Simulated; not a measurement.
# Molecular dynamics of Li7Zr4Te4O24, charge -1

input.yaml

```yaml
accuracy: low
crystal:
  lattice:
    - [-5.1732, -2.986748, 4.616933]
    - [5.1732, -2.986748, 4.616933]
    - [0.0, 5.973497, 4.616933]
  atoms:
    - { symbol: Li, position: [0.286, 0.286, 0.286] }
    - { symbol: Li, position: [0.765, 0.765, 0.765] }
    - { symbol: Zr, position: [0.0002, 0.0002, 0.0002] }
    - { symbol: Te, position: [0.4942, 0.4942, 0.4942] }
    - { symbol: O, position: [0.543, 0.419, 0.251] }
    - { symbol: O, position: [0.251, 0.543, 0.419] }
    - { symbol: O, position: [0.419, 0.251, 0.543] }
    - { symbol: O, position: [0.754, 0.42, 0.557] }
    - { symbol: O, position: [0.557, 0.754, 0.42] }
    - { symbol: O, position: [0.42, 0.557, 0.754] }
    - { symbol: Li, position: [0.786, 0.786, 0.286] }
    - { symbol: Li, position: [0.265, 0.265, 0.765] }
    - { symbol: Zr, position: [0.5002, 0.5002, 0.0002] }
    - { symbol: Te, position: [0.9942, 0.9942, 0.4942] }
    - { symbol: O, position: [0.043, 0.919, 0.251] }
    - { symbol: O, position: [0.751, 0.043, 0.419] }
    - { symbol: O, position: [0.919, 0.751, 0.543] }
    - { symbol: O, position: [0.254, 0.92, 0.557] }
    - { symbol: O, position: [0.057, 0.254, 0.42] }
    - { symbol: O, position: [0.92, 0.057, 0.754] }
    - { symbol: Li, position: [0.786, 0.286, 0.786] }
    - { symbol: Zr, position: [0.5002, 0.0002, 0.5002] }
    - { symbol: Te, position: [0.9942, 0.4942, 0.9942] }
    - { symbol: O, position: [0.043, 0.419, 0.751] }
    - { symbol: O, position: [0.751, 0.543, 0.919] }
    - { symbol: O, position: [0.919, 0.251, 0.043] }
    - { symbol: O, position: [0.254, 0.42, 0.057] }
    - { symbol: O, position: [0.057, 0.754, 0.92] }
    - { symbol: O, position: [0.92, 0.557, 0.254] }
    - { symbol: Li, position: [0.286, 0.786, 0.786] }
    - { symbol: Li, position: [0.765, 0.265, 0.265] }
    - { symbol: Zr, position: [0.0002, 0.5002, 0.5002] }
    - { symbol: Te, position: [0.4942, 0.9942, 0.9942] }
    - { symbol: O, position: [0.543, 0.919, 0.751] }
    - { symbol: O, position: [0.251, 0.043, 0.919] }
    - { symbol: O, position: [0.419, 0.751, 0.043] }
    - { symbol: O, position: [0.754, 0.92, 0.057] }
    - { symbol: O, position: [0.557, 0.254, 0.92] }
    - { symbol: O, position: [0.42, 0.057, 0.254] }
total_charge: -1
basis:
  ecutwfc: 420.0
kpoints:
  mp_grid: { grid: [2, 2, 2] }
hamiltonian:
  xc: pbe
scf:
  occupations: { method: fermi_dirac, width: 0.05 }
  lower_state_search: "off"
md:
  timestep: 1
  n_steps: 330
  ensemble: nve
  temperature: 1800.0
  initial_velocities: maxwell_boltzmann
  seed: 396816
```

Run as:

```bash
$ dft run input.yaml --threads 4 --pin off --max-ram 10240MiB --backend cpu --events-out ev --progress --plain --runs-dir out
```

It starts from an unrelaxed structure (largest force component 3.42 eV/Å).

Output, in part (step lines):

```
md step     0: t =     0.00 fs  T =  1800.0 K  F+E_penalty+E_count = -59712.78647378 eV  E_kin = 8.841384 eV  conserved = -59703.94508985 eV  (11 SCF iters)
md step     1: t =     1.00 fs  T =  1808.0 K  F+E_penalty+E_count = -59712.82589142 eV  E_kin = 8.880456 eV  conserved = -59703.94543565 eV  (10 SCF iters)
md step     2: t =     2.00 fs  T =  1824.2 K  F+E_penalty+E_count = -59712.90615059 eV  E_kin = 8.960096 eV  conserved = -59703.94605414 eV  (10 SCF iters)
md step     3: t =     3.00 fs  T =  1846.6 K  F+E_penalty+E_count = -59713.01740473 eV  E_kin = 9.070520 eV  conserved = -59703.94688466 eV  (10 SCF iters)
md step     4: t =     4.00 fs  T =  1872.7 K  F+E_penalty+E_count = -59713.14635312 eV  E_kin = 9.198489 eV  conserved = -59703.94786390 eV  (10 SCF iters)
md step     5: t =     5.00 fs  T =  1899.1 K  F+E_penalty+E_count = -59713.27724727 eV  E_kin = 9.328318 eV  conserved = -59703.94892914 eV  (4 SCF iters)
md step     6: t =     6.00 fs  T =  1922.5 K  F+E_penalty+E_count = -59713.39292070 eV  E_kin = 9.442901 eV  conserved = -59703.95001971 eV  (4 SCF iters)
md step     7: t =     7.00 fs  T =  1939.1 K  F+E_penalty+E_count = -59713.47582985 eV  E_kin = 9.524757 eV  conserved = -59703.95107268 eV  (4 SCF iters)
[... lines left out ...]
```

The steps, from the saved trajectory:

```tsv
time (fs)	T (K)	potential energy less start (eV)	conserved less start (meV/atom)
0	1800	0.000	0.00
11	1877	-0.388	-0.22
22	972	4.071	0.12
33	1331	2.296	-0.16
44	987	3.997	0.05
55	1434	1.792	-0.12
66	1488	1.533	-0.04
77	1729	0.343	-0.18
88	1268	2.617	0.06
99	1565	1.146	-0.17
110	1203	2.938	0.09
121	1623	0.865	-0.16
132	1186	3.017	0.01
143	1398	1.967	-0.15
154	1412	1.901	-0.06
165	1443	1.751	-0.10
176	1436	1.786	-0.09
187	1459	1.677	0.00
198	1512	1.412	-0.08
209	1454	1.695	-0.08
220	1301	2.452	0.01
231	1427	1.826	-0.13
242	1226	2.819	0.01
253	1492	1.506	-0.13
264	1331	2.305	-0.01
275	1547	1.239	-0.11
286	1387	2.029	0.00
297	1594	1.010	-0.07
308	1467	1.636	-0.03
319	1297	2.472	-0.03
330	1485	1.542	-0.12
```

All steps were run. The conserved energy stayed within 0.23 meV per atom of its start (net change -0.12 meV per atom), so the integration is sound. A run of 0.33 ps of so small a system gives no equilibrium averages. Limits of this set-up: no spin, though dangling bonds at a vacancy may carry it, a small cell, in which the defect meets its images, low accuracy level, charged cell in a uniform background, uncorrected.

Mean squared displacements from the first frame to the last, about the centre of mass: Li 0.73 Å², Zr 0.06 Å², Te 0.02 Å², O 0.09 Å².

Last frame:

```xyz
39
Lattice="-5.1732 -2.9867 4.6169 5.1732 -2.9867 4.6169 0.0000 5.9735 4.6169" Properties=species:S:1:pos:R:3
Li -0.027 -0.152 3.346
Li 0.034 0.197 10.971
Zr -0.111 0.166 -0.107
Te -0.096 0.032 6.793
O -0.792 -1.282 5.580
O 1.585 0.055 5.894
O -0.666 1.345 5.479
O -1.729 -0.298 8.096
O 0.706 -1.238 7.988
O 0.517 1.489 7.795
Li 0.443 -2.796 7.274
Li 0.030 3.110 4.999
Zr -0.025 -2.962 4.337
Te 0.032 -3.075 11.661
O 4.520 -1.379 5.945
O -3.756 0.213 5.715
O -0.815 -1.641 10.349
O 3.612 0.050 8.005
O 0.748 1.679 3.664
O -4.482 1.478 8.098
Li -2.600 1.323 8.783
Zr -2.513 1.604 4.723
Te -2.652 1.500 11.432
O 2.022 3.055 5.745
O -1.212 1.804 10.337
O -3.754 -3.128 6.001
O 0.912 -1.592 3.297
O 3.547 3.213 7.883
O -1.678 -3.221 7.797
Li 2.688 1.570 7.839
Li -2.620 -1.343 4.992
Zr 2.776 1.301 4.620
Te 2.717 1.460 11.476
O 1.871 0.018 10.426
O -0.827 4.607 6.023
O 1.613 -3.517 5.740
O 0.947 -4.663 8.017
O -1.972 2.983 8.232
O -1.881 -0.171 3.360
```

Run time: 18 min on 4 threads of Intel(R) Xeon(R) 6975P-C (Granite Rapids) (shared host), peak memory 2.3 GiB.
